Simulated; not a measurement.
# Bi: what the functional changes

Aim: hold the geometry of Bi and change the functional (LDA, PBEsol, r²SCAN), with LAPW and PAW, to see how pressure and electronic structure move. Some runs scale the volume too.

Method: DFT, scalar-relativistic, functionals as named in each step.

### Step 1. The system as given

It takes space group R-3m (No. 166, trigonal). Conventional cell: a = 4.546 Å, b = 4.546 Å, c = 11.862 Å, α = 90.00°, β = 90.00°, γ = 120.00°. Bi (site symmetry 3m) has 6 Bi at 3.07 to 3.53 Å as nearest neighbours.

As a file:

```cif
data_structure
_symmetry_space_group_name_H-M 'P 1'
_symmetry_Int_Tables_number 1
_cell_length_a 4.7458
_cell_length_b 4.7458
_cell_length_c 4.7458
_cell_angle_alpha 57.233
_cell_angle_beta 57.233
_cell_angle_gamma 57.233
_cell_volume 70.77
loop_
_atom_site_label
_atom_site_type_symbol
_atom_site_fract_x
_atom_site_fract_y
_atom_site_fract_z
_atom_site_occupancy
Bi1 Bi 0.23389 0.23389 0.23389 1
Bi2 Bi 0.76611 0.76611 0.76611 1
```

Atoms are numbered in the order of the input: Bi1, Bi2.

### Step 2. LDA, LAPW

Input file input.yaml:

```yaml
crystal:
  lattice:
    - [2.2729996784, 1.3123169762, 3.954]
    - [-2.2729996784, 1.3123169762, 3.954]
    - [0.0, -2.6246339523, 3.954]
  atoms:
    - { symbol: Bi, position: [0.23389, 0.23389, 0.23389] }
    - { symbol: Bi, position: [0.76611, 0.76611, 0.76611] }
kpoints:
  mp_grid: { grid: [11, 11, 11] }
  band_path:
    path:
      - [0.0, 0.0, 0.0]
      - [0.5, 0.5, 0.5]
      - [0.7598966753, 0.2401033247, 0.5]
      - [0.5, -0.2401033247, 0.2401033247]
      - [0.5, 0.0, 0.0]
      - [0.0, 0.0, 0.0]
      - [0.3700516624, -0.3700516624, 0.0]
      - [0.6299483376, 0.0, 0.3700516624]
      - [0.5, 0.0, 0.5]
    npoints: 5
scf:
  occupations: { method: fermi_dirac, width: 0.03 }
hamiltonian:
  xc: lda
  pseudopotentials: { kind: all_electron, lapw: { basis_error: 0.00025 } }
output:
  forces: true
  stress: true
  eigenvalues: true
```

Log (excerpt; [...] marks lines left out):

```text
LAPW: plane waves up to 8.049 Å⁻¹, error target 2.5e-4 eV per atom; small_component_spin mean_spin; Bi in spheres of 1.536 Å, 37 of its electrons in bands, Dirac shells []
[...]
Pseudopotentials: kind: all_electron
Pseudopotential: Bi, LAPW, valence charge 37, Koelling and Harmon's equation, gaussian nucleus
Functional definition: SPW92
[...]
Crystal: 2 atoms, lattice volume = 70.766 Å³
Basis set: ecut = 246.81280555152 eV, 617 PW (Γ), FFT grids on a1−a3, a2−a3, a3, exchange–correlation at level 2
Bands: 45, of which v1, the nominal top of the filled ones, is band 37 counted from 1 (36 counted from 0)
Symmetry: 12 space group operations
Space group: R-3m (ITA 166), of the structure as read, at distance tolerance 4.1e-5 Å
k-points: 146 of 1331
[...]
SCF iter   1: F=—  HF=-1170791.027305 eV  |F-HF|=—  |Δ(HF+E_count)|=         —  Δρ=8.96e-3  dr2=5.26e-2  ethr=7.08e-5  ⟨swp⟩=3.0  Hψ=41116  notcnv=0
[...]
the basis was enlarged: its passes take 303.6 KiB over the memory plan, 1 of 1 planned eigensolver slots
[...]
SCF iter   7: F=-1170791.008009 eV  HF=-1170791.008009 eV  |F-HF|=4.66e-9  |Δ(HF+E_count)|=   1.90e-7  Δρ=2.59e-6  dr2=6.05e-9  ethr=4.40e-10  ⟨swp⟩=2.9  Hψ=19429  notcnv=0
[...]
NSCF: frozen V_eff on 41 k-points
SCF converged after 7 iterations
Free energy (F): -1170791.008009 eV
[...]
E sigma→0 (E₀):  -1170791.007690 eV
Entropy (-TS):   -0.000637 eV (-0.318 meV/atom)
Fermi energy:    12.877013 eV
[...]
--- Forces (eV/Å), atoms counted from 1 ---
  atom   1  Bi    -0.00000000     0.00000000     0.03976229
  atom   2  Bi    -0.00000000    -0.00000000    -0.03976229
[...]
--- Stress (GPa, compression-positive) ---
       -1.884625       0.000000       0.000000
        0.000000      -1.884625       0.000000
       -0.000000       0.000000      -1.709246
  P = ⅓ Tr σ = -1.8262 GPa (-18.262 kbar)
--- Band table (eV; the first three rows and the last of 146) ---
[...]
```

It took 1.7 min on 1 thread, shared host.

Result: pressure -1.83 GPa; no gap; largest force 0.040 eV/Å.

### Step 3. LDA, PAW

input.yaml, as its differences from that of step 2:

```diff
@@ -26,3 +26,3 @@
   xc: lda
-  pseudopotentials: { kind: all_electron, lapw: { basis_error: 0.00025 } }
+  pseudopotentials: { kind: paw }
 output:
@@ -31 +31,2 @@
   eigenvalues: true
+  efg: { contact_densities: true }
```

Log (excerpt; [...] marks lines left out):

```text
Bi: output.efg is read without spin–orbit coupling, which moves field gradients at and beside such atoms by some per cent and up to a factor of two; PAW files take it under magnetization.noncollinear and magnetization.spin_orbit
[...]
Pseudopotentials: kind: paw
Pseudopotential: Bi, paw, valence charge 15, recommended cutoff 420 eV (normal)
Functional definition: SPW92
[...]
Crystal: 2 atoms, lattice volume = 70.766 Å³
Basis set: ecut = 420 eV, 1381 PW (Γ)
Bands: 19, of which v1, the nominal top of the filled ones, is band 15 counted from 1 (14 counted from 0)
Symmetry: 12 space group operations
Space group: R-3m (ITA 166), of the structure as read, at distance tolerance 4.1e-5 Å
k-points: 146 of 1331
[...]
SCF iter   1: F=—  HF=-24171.704650 eV  |F-HF|=—  |Δ(HF+E_count)|=         —  Δρ=3.24e-3  dr2=3.84e-3  ethr=1.77e-3  ⟨swp⟩=6.5  Hψ=13962  notcnv=0
[...]
  atom   2  Bi     0.00000000    -0.00000000    -0.03837987
[...]
--- Stress (GPa, compression-positive) ---
       -1.904148       0.000000      -0.000000
        0.000000      -1.904148       0.000000
        0.000000       0.000000      -1.727055
  P = ⅓ Tr σ = -1.8451 GPa (-18.451 kbar)
--- PAW observables at the nuclei: V_zz in 10²¹ V/m², potentials from the cell's mean, atoms counted from 1 ---
  atom   1  Bi V_zz =    -3.257671   η = 0.0000   by run symmetry: allowed
            electrostatic potential = -17830.635109 V   contact ρ = 17837503.836888 e/Å³
  atom   2  Bi V_zz =    -3.257671   η = 0.0000   by run symmetry: allowed
            electrostatic potential = -17830.635109 V   contact ρ = 17837503.836888 e/Å³
--- Band table (eV; the first three rows and the last of 146) ---
  k-point 0: bands = ["-13.5160", "-13.5160", "-13.3627", "-13.3627", "-13.3449", "-13.1772", "-13.1662", "-13.1662", "-13.0455", "-13.0455", "-3.8116", "1.7151", "7.8210", "8.0841", "8.0841", "11.7647", "12.2194", "12.2194", "14.9778"]
[...]
```

It took 17 s on 1 thread, shared host.

This run gives: pressure -1.85 GPa; no gap; largest force 0.038 eV/Å; Vzz Bi1 -3.26 (η = 0.00) (10²¹ V/m²).

### Step 4. PBEsol, LAPW

input.yaml, as its differences from that of step 3:

```diff
@@ -25,4 +25,4 @@
 hamiltonian:
-  xc: lda
-  pseudopotentials: { kind: paw }
+  xc: pbesol
+  pseudopotentials: { kind: all_electron, lapw: { basis_error: 0.00025 } }
 output:
@@ -31,2 +31 @@
   eigenvalues: true
-  efg: { contact_densities: true }
```

Log (excerpt; [...] marks lines left out):

```text
LAPW: plane waves up to 8.046 Å⁻¹, error target 2.5e-4 eV per atom; small_component_spin mean_spin; Bi in spheres of 1.536 Å, 37 of its electrons in bands, Dirac shells []
[...]
Pseudopotentials: kind: all_electron
Pseudopotential: Bi, LAPW, valence charge 37, Koelling and Harmon's equation, gaussian nucleus
Functional definition: PBEsol
[...]
Crystal: 2 atoms, lattice volume = 70.766 Å³
Basis set: ecut = 246.64320350782097 eV, 617 PW (Γ), FFT grids on a1−a3, a2−a3, a3, exchange–correlation at level 2
Bands: 45, of which v1, the nominal top of the filled ones, is band 37 counted from 1 (36 counted from 0)
Symmetry: 12 space group operations
Space group: R-3m (ITA 166), of the structure as read, at distance tolerance 4.1e-5 Å
k-points: 146 of 1331
[...]
SCF iter   1: F=—  HF=-1171102.931473 eV  |F-HF|=—  |Δ(HF+E_count)|=         —  Δρ=8.81e-3  dr2=4.73e-2  ethr=6.36e-5  ⟨swp⟩=3.0  Hψ=41165  notcnv=0
[...]
the basis was enlarged: its passes take 413.7 KiB over the memory plan, 1 of 1 planned eigensolver slots
[...]
SCF iter   7: F=-1171102.920541 eV  HF=-1171102.920541 eV  |F-HF|=2.79e-9  |Δ(HF+E_count)|=   3.35e-7  Δρ=2.94e-6  dr2=8.64e-9  ethr=5.31e-10  ⟨swp⟩=3.0  Hψ=19624  notcnv=0
[...]
NSCF: frozen V_eff on 41 k-points
SCF converged after 7 iterations
Free energy (F): -1171102.920541 eV
[...]
E sigma→0 (E₀):  -1171102.920236 eV
Entropy (-TS):   -0.000610 eV (-0.305 meV/atom)
Fermi energy:    13.063113 eV
[...]
--- Forces (eV/Å), atoms counted from 1 ---
  atom   1  Bi    -0.00000000     0.00000000     0.12269764
  atom   2  Bi     0.00000000    -0.00000000    -0.12269764
[...]
--- Stress (GPa, compression-positive) ---
       -0.656946       0.000000      -0.000000
        0.000000      -0.656946       0.000000
        0.000000       0.000000      -0.534036
  P = ⅓ Tr σ = -0.6160 GPa (-6.160 kbar)
--- Band table (eV; the first three rows and the last of 146) ---
[...]
```

Wall time 1.7 min (1 thread, shared host).

This run gives: pressure -0.62 GPa; no gap; largest force 0.123 eV/Å.

### Step 5. PBEsol, PAW

input.yaml, as its differences from that of step 4:

```diff
@@ -26,3 +26,3 @@
   xc: pbesol
-  pseudopotentials: { kind: all_electron, lapw: { basis_error: 0.00025 } }
+  pseudopotentials: { kind: paw }
 output:
@@ -31 +31,2 @@
   eigenvalues: true
+  efg: { contact_densities: true }
```

Log (excerpt; [...] marks lines left out):

```text
Bi: output.efg is read without spin–orbit coupling, which moves field gradients at and beside such atoms by some per cent and up to a factor of two; PAW files take it under magnetization.noncollinear and magnetization.spin_orbit
[...]
Pseudopotentials: kind: paw
Pseudopotential: Bi, paw, valence charge 15, recommended cutoff 420 eV (normal)
Functional definition: PBEsol
[...]
Crystal: 2 atoms, lattice volume = 70.766 Å³
Basis set: ecut = 420 eV, 1381 PW (Γ), exchange–correlation on 64×64×64 points (8 copies of the dense FFT grid, shifted against one another)
Bands: 19, of which v1, the nominal top of the filled ones, is band 15 counted from 1 (14 counted from 0)
Symmetry: 12 space group operations
Space group: R-3m (ITA 166), of the structure as read, at distance tolerance 4.1e-5 Å
k-points: 146 of 1331
[...]
  atom   1  Bi     0.00000000     0.00000000     0.12138936
  atom   2  Bi     0.00000000    -0.00000000    -0.12138936
[...]
--- Stress (GPa, compression-positive) ---
       -0.675746       0.000000       0.000000
        0.000000      -0.675746       0.000000
        0.000000       0.000000      -0.551073
  P = ⅓ Tr σ = -0.6342 GPa (-6.342 kbar)
--- PAW observables at the nuclei: V_zz in 10²¹ V/m², potentials from the cell's mean, atoms counted from 1 ---
  atom   1  Bi V_zz =    -3.209427   η = 0.0000   by run symmetry: allowed
            electrostatic potential = -17830.594071 V   contact ρ = 17883883.245892 e/Å³
  atom   2  Bi V_zz =    -3.209427   η = 0.0000   by run symmetry: allowed
            electrostatic potential = -17830.594071 V   contact ρ = 17883883.245892 e/Å³
--- Band table (eV; the first three rows and the last of 146) ---
  k-point 0: bands = ["-13.3909", "-13.3909", "-13.2397", "-13.2397", "-13.2220", "-13.0551", "-13.0441", "-13.0441", "-12.9225", "-12.9225", "-3.5931", "1.9992", "8.0048", "8.2698", "8.2698", "11.9513", "12.4228", "12.4228", "15.0886"]
[...]
```

Wall time 17 s (1 thread, shared host).

Read from it: pressure -0.63 GPa; no gap; largest force 0.121 eV/Å; Vzz Bi1 -3.21 (η = 0.00) (10²¹ V/m²).

### Step 6. r²SCAN, LAPW

input.yaml, as its differences from that of step 5:

```diff
@@ -25,4 +25,4 @@
 hamiltonian:
-  xc: pbesol
-  pseudopotentials: { kind: paw }
+  xc: r2scan
+  pseudopotentials: { kind: all_electron, lapw: { basis_error: 0.00025 } }
 output:
@@ -31,2 +31 @@
   eigenvalues: true
-  efg: { contact_densities: true }
```

Log (excerpt; [...] marks lines left out):

```text
LAPW: plane waves up to 8.045 Å⁻¹, error target 2.5e-4 eV per atom; small_component_spin mean_spin; Bi in spheres of 1.536 Å, 37 of its electrons in bands, Dirac shells []
[...]
Pseudopotentials: kind: all_electron
Pseudopotential: Bi, LAPW, valence charge 37, Koelling and Harmon's equation, gaussian nucleus
Functional definition: r2SCAN
[...]
Crystal: 2 atoms, lattice volume = 70.766 Å³
Basis set: ecut = 246.5607148302047 eV, 617 PW (Γ), FFT grids on a1−a3, a2−a3, a3, exchange–correlation at level 3
Bands: 45, of which v1, the nominal top of the filled ones, is band 37 counted from 1 (36 counted from 0)
Symmetry: 12 space group operations
Space group: R-3m (ITA 166), of the structure as read, at distance tolerance 4.1e-5 Å
k-points: 146 of 1331
[...]
SCF iter   1: F=—  HF=-1171552.454588 eV  |F-HF|=—  |Δ(HF+E_count)|=         —  Δρ=9.17e-3  dr2=6.00e-2  dr2_τ=1.73e0  ethr=8.10e-5  ⟨swp⟩=3.0  Hψ=41115  notcnv=0
[...]
the basis was enlarged: its passes take 1.6 MiB over the memory plan, 1 of 1 planned eigensolver slots
[...]
SCF iter   8: F=-1171552.513473 eV  HF=-1171552.513473 eV  |F-HF|=1.51e-8  |Δ(HF+E_count)|=   1.38e-7  Δρ=2.62e-6  dr2=3.73e-9  dr2_τ=4.30e-9  ethr=5.10e-11  ⟨swp⟩=3.0  Hψ=19862  notcnv=0
[...]
NSCF: frozen V_eff on 41 k-points
SCF converged after 8 iterations
Free energy (F): -1171552.513473 eV
[...]
E sigma→0 (E₀):  -1171552.513273 eV
Entropy (-TS):   -0.000402 eV (-0.201 meV/atom)
Fermi energy:    13.213393 eV
[...]
--- Forces (eV/Å), atoms counted from 1 ---
  atom   1  Bi     0.00000000     0.00000000     0.00822587
  atom   2  Bi     0.00000000    -0.00000000    -0.00822587
[...]
--- Stress (GPa, compression-positive) ---
        0.698446       0.000000       0.000000
        0.000000       0.698446       0.000000
        0.000000       0.000000       1.274791
  P = ⅓ Tr σ = 0.8906 GPa (8.906 kbar)
--- Band table (eV; the first three rows and the last of 146) ---
[...]
```

Run time: 2 min. Hardware: 1 thread, shared host.

In short: pressure 0.89 GPa; no gap; largest force 0.008 eV/Å.

### Step 7. r²SCAN, PAW

input.yaml, as its differences from that of step 6:

```diff
@@ -26,3 +26,3 @@
   xc: r2scan
-  pseudopotentials: { kind: all_electron, lapw: { basis_error: 0.00025 } }
+  pseudopotentials: { kind: paw }
 output:
@@ -31 +31,2 @@
   eigenvalues: true
+  efg: { contact_densities: true }
```

Log (excerpt; [...] marks lines left out):

```text
Bi: output.efg is read without spin–orbit coupling, which moves field gradients at and beside such atoms by some per cent and up to a factor of two; PAW files take it under magnetization.noncollinear and magnetization.spin_orbit
[...]
Pseudopotentials: kind: paw
Pseudopotential: Bi, paw, valence charge 15, recommended cutoff 500 eV (meta_gga)
Functional definition: r2SCAN
[...]
Crystal: 2 atoms, lattice volume = 70.766 Å³
Basis set: ecut = 500 eV, 1785 PW (Γ), exchange–correlation on 144×144×144 points (64 copies of the dense FFT grid, shifted against one another)
Bands: 19, of which v1, the nominal top of the filled ones, is band 15 counted from 1 (14 counted from 0)
Symmetry: 12 space group operations
Space group: R-3m (ITA 166), of the structure as read, at distance tolerance 4.1e-5 Å
k-points: 146 of 1331
[...]
  atom   1  Bi    -0.00000000     0.00000000     0.00808933
  atom   2  Bi    -0.00000000    -0.00000000    -0.00808933
[...]
--- Stress (GPa, compression-positive) ---
        0.686202       0.000000       0.000000
        0.000000       0.686202       0.000000
        0.000000       0.000000       1.262217
  P = ⅓ Tr σ = 0.8782 GPa (8.782 kbar)
--- PAW observables at the nuclei: V_zz in 10²¹ V/m², potentials from the cell's mean, atoms counted from 1 ---
  atom   1  Bi V_zz =    -6.348562   η = 0.0000   by run symmetry: allowed
            electrostatic potential = -17830.804950 V   contact ρ = 17898731.288362 e/Å³
  atom   2  Bi V_zz =    -6.348562   η = 0.0000   by run symmetry: allowed
            electrostatic potential = -17830.804950 V   contact ρ = 17898731.288362 e/Å³
--- Band table (eV; the first three rows and the last of 146) ---
  k-point 0: bands = ["-14.1784", "-14.1784", "-14.0173", "-14.0173", "-13.9946", "-13.8147", "-13.8058", "-13.8058", "-13.6751", "-13.6751", "-4.0784", "1.9555", "7.9456", "8.1901", "8.1901", "12.1361", "12.6243", "12.6243", "15.6406"]
[...]
```

Wall time 41 s (1 thread, shared host).

In short: pressure 0.88 GPa; no gap; largest force 0.008 eV/Å; Vzz Bi1 -6.35 (η = 0.00) (10²¹ V/m²).

### Step 8. r²SCAN, LAPW, volume × 1.04

Input file input.yaml:

```yaml
crystal:
  lattice:
    - [2.302910999, 1.3295862852, 4.0060322827]
    - [-2.302910999, 1.3295862852, 4.0060322827]
    - [0.0, -2.6591725704, 4.0060322827]
  atoms:
    - { symbol: Bi, position: [0.23389, 0.23389, 0.23389] }
    - { symbol: Bi, position: [0.76611, 0.76611, 0.76611] }
kpoints:
  mp_grid: { grid: [11, 11, 11] }
scf:
  occupations: { method: fermi_dirac, width: 0.03 }
hamiltonian:
  xc: r2scan
  pseudopotentials: { kind: all_electron, lapw: { basis_error: 0.00025 } }
output:
  forces: true
  stress: true
  eigenvalues: true
```

Log (excerpt; [...] marks lines left out):

```text
LAPW: plane waves up to 7.916 Å⁻¹, error target 2.5e-4 eV per atom; small_component_spin mean_spin; Bi in spheres of 1.556 Å, 37 of its electrons in bands, Dirac shells []
[...]
Pseudopotentials: kind: all_electron
Pseudopotential: Bi, LAPW, valence charge 37, Koelling and Harmon's equation, gaussian nucleus
Functional definition: r2SCAN
[...]
Crystal: 2 atoms, lattice volume = 73.597 Å³
Basis set: ecut = 238.75142942423295 eV, 617 PW (Γ), FFT grids on a1−a3, a2−a3, a3, exchange–correlation at level 3
Bands: 45, of which v1, the nominal top of the filled ones, is band 37 counted from 1 (36 counted from 0)
Symmetry: 12 space group operations
Space group: R-3m (ITA 166), of the structure as read, at distance tolerance 4.2e-5 Å
k-points: 146 of 1331
[...]
SCF iter   1: F=—  HF=-1171552.452078 eV  |F-HF|=—  |Δ(HF+E_count)|=         —  Δρ=8.80e-3  dr2=5.82e-2  dr2_τ=1.69e0  ethr=7.86e-5  ⟨swp⟩=3.0  Hψ=41125  notcnv=0
[...]
the basis was enlarged: its passes take 1.6 MiB over the memory plan, 1 of 1 planned eigensolver slots
[...]
SCF iter   8: F=-1171552.512464 eV  HF=-1171552.512464 eV  |F-HF|=2.33e-9  |Δ(HF+E_count)|=   1.48e-7  Δρ=1.58e-6  dr2=1.53e-9  dr2_τ=6.44e-9  ethr=4.26e-11  ⟨swp⟩=3.0  Hψ=19862  notcnv=0
[...]
SCF converged after 8 iterations
Free energy (F): -1171552.512464 eV
[...]
E sigma→0 (E₀):  -1171552.512247 eV
Entropy (-TS):   -0.000433 eV (-0.216 meV/atom)
Fermi energy:    12.477098 eV
[...]
--- Forces (eV/Å), atoms counted from 1 ---
  atom   1  Bi     0.00000000    -0.00000000    -0.16905005
  atom   2  Bi    -0.00000000     0.00000000     0.16905005
[...]
--- Stress (GPa, compression-positive) ---
       -1.223656       0.000000      -0.000000
        0.000000      -1.223656      -0.000000
       -0.000000      -0.000000      -0.361427
  P = ⅓ Tr σ = -0.9362 GPa (-9.362 kbar)
--- Band table (eV; the first three rows and the last of 146) ---
[...]
```

It took 1.8 min on 1 thread, shared host.

In short: pressure -0.94 GPa; no gap; largest force 0.169 eV/Å.

### Step 9. r²SCAN, PAW, volume × 1.04

input.yaml, as its differences from that of step 8:

```diff
@@ -14,3 +14,3 @@
   xc: r2scan
-  pseudopotentials: { kind: all_electron, lapw: { basis_error: 0.00025 } }
+  pseudopotentials: { kind: paw }
 output:
@@ -19 +19,2 @@
   eigenvalues: true
+  efg: { contact_densities: true }
```

Log (excerpt; [...] marks lines left out):

```text
Bi: output.efg is read without spin–orbit coupling, which moves field gradients at and beside such atoms by some per cent and up to a factor of two; PAW files take it under magnetization.noncollinear and magnetization.spin_orbit
[...]
Pseudopotentials: kind: paw
Pseudopotential: Bi, paw, valence charge 15, recommended cutoff 500 eV (meta_gga)
Functional definition: r2SCAN
[...]
Crystal: 2 atoms, lattice volume = 73.597 Å³
Basis set: ecut = 500 eV, 1899 PW (Γ), exchange–correlation on 144×144×144 points (64 copies of the dense FFT grid, shifted against one another)
Bands: 19, of which v1, the nominal top of the filled ones, is band 15 counted from 1 (14 counted from 0)
Symmetry: 12 space group operations
Space group: R-3m (ITA 166), of the structure as read, at distance tolerance 4.2e-5 Å
k-points: 146 of 1331
[...]
  atom   1  Bi     0.00000000     0.00000000    -0.16922211
  atom   2  Bi    -0.00000000     0.00000000     0.16922211
[...]
--- Stress (GPa, compression-positive) ---
       -1.234352       0.000000      -0.000000
        0.000000      -1.234352      -0.000000
       -0.000000      -0.000000      -0.372572
  P = ⅓ Tr σ = -0.9471 GPa (-9.471 kbar)
--- PAW observables at the nuclei: V_zz in 10²¹ V/m², potentials from the cell's mean, atoms counted from 1 ---
  atom   1  Bi V_zz =    -6.286169   η = 0.0000   by run symmetry: allowed
            electrostatic potential = -17830.101882 V   contact ρ = 17898735.378786 e/Å³
  atom   2  Bi V_zz =    -6.286169   η = 0.0000   by run symmetry: allowed
            electrostatic potential = -17830.101882 V   contact ρ = 17898735.378786 e/Å³
--- Band table (eV; the first three rows and the last of 146) ---
  k-point 0: bands = ["-14.6820", "-14.6820", "-14.5388", "-14.5388", "-14.5183", "-14.3607", "-14.3531", "-14.3531", "-14.2353", "-14.2353", "-4.3895", "1.2182", "7.4561", "7.6780", "7.6780", "11.5028", "11.9635", "11.9635", "15.0500"]
[...]
```

Wall time 33 s (1 thread, shared host).

In short: pressure -0.95 GPa; no gap; largest force 0.169 eV/Å; Vzz Bi1 -6.29 (η = 0.00) (10²¹ V/m²).

### Step 10. Comparison

| run | pressure (GPa) | largest force (eV/Å) | Vzz Bi1 (10²¹ V/m²) | SCF cycles, all passes |
| --- | --- | --- | --- | --- |
| LDA, LAPW | -1.83 | 0.040 | – | 7 |
| LDA, PAW | -1.85 | 0.038 | -3.26 | 6 |
| PBEsol, LAPW | -0.62 | 0.123 | – | 7 |
| PBEsol, PAW | -0.63 | 0.121 | -3.21 | 6 |
| r²SCAN, LAPW | 0.89 | 0.008 | – | 8 |
| r²SCAN, PAW | 0.88 | 0.008 | -6.35 | 6 |
| r²SCAN, LAPW, volume × 1.04 | -0.94 | 0.169 | – | 8 |
| r²SCAN, PAW, volume × 1.04 | -0.95 | 0.169 | -6.29 | 7 |

### Step 11. What came out

| quantity | value |
| --- | --- |
| pressure, LDA (LAPW) | -1.83 GPa |
| pressure, PBEsol (LAPW) | -0.62 GPa |
| pressure, r²SCAN (LAPW) | 0.89 GPa |
| pressure, r²SCAN, LAPW, volume × 1.04 | -0.94 GPa |

In words: LAPW pressures run LDA (-1.8 GPa) < PBEsol (-0.6 GPa) < r²SCAN (0.9 GPa); a lower pressure means a smaller equilibrium volume. A straight line through the two r²SCAN volumes puts zero pressure near 36.07 Å³/atom. Over the pairs set side by side here (LDA, PBEsol, r²SCAN, r²SCAN), PAW stays within 0.02 GPa of LAPW. Spin-orbit coupling is left out, though the cell holds Bi; in elements this heavy it can shift bands and gaps by tenths of an eV.
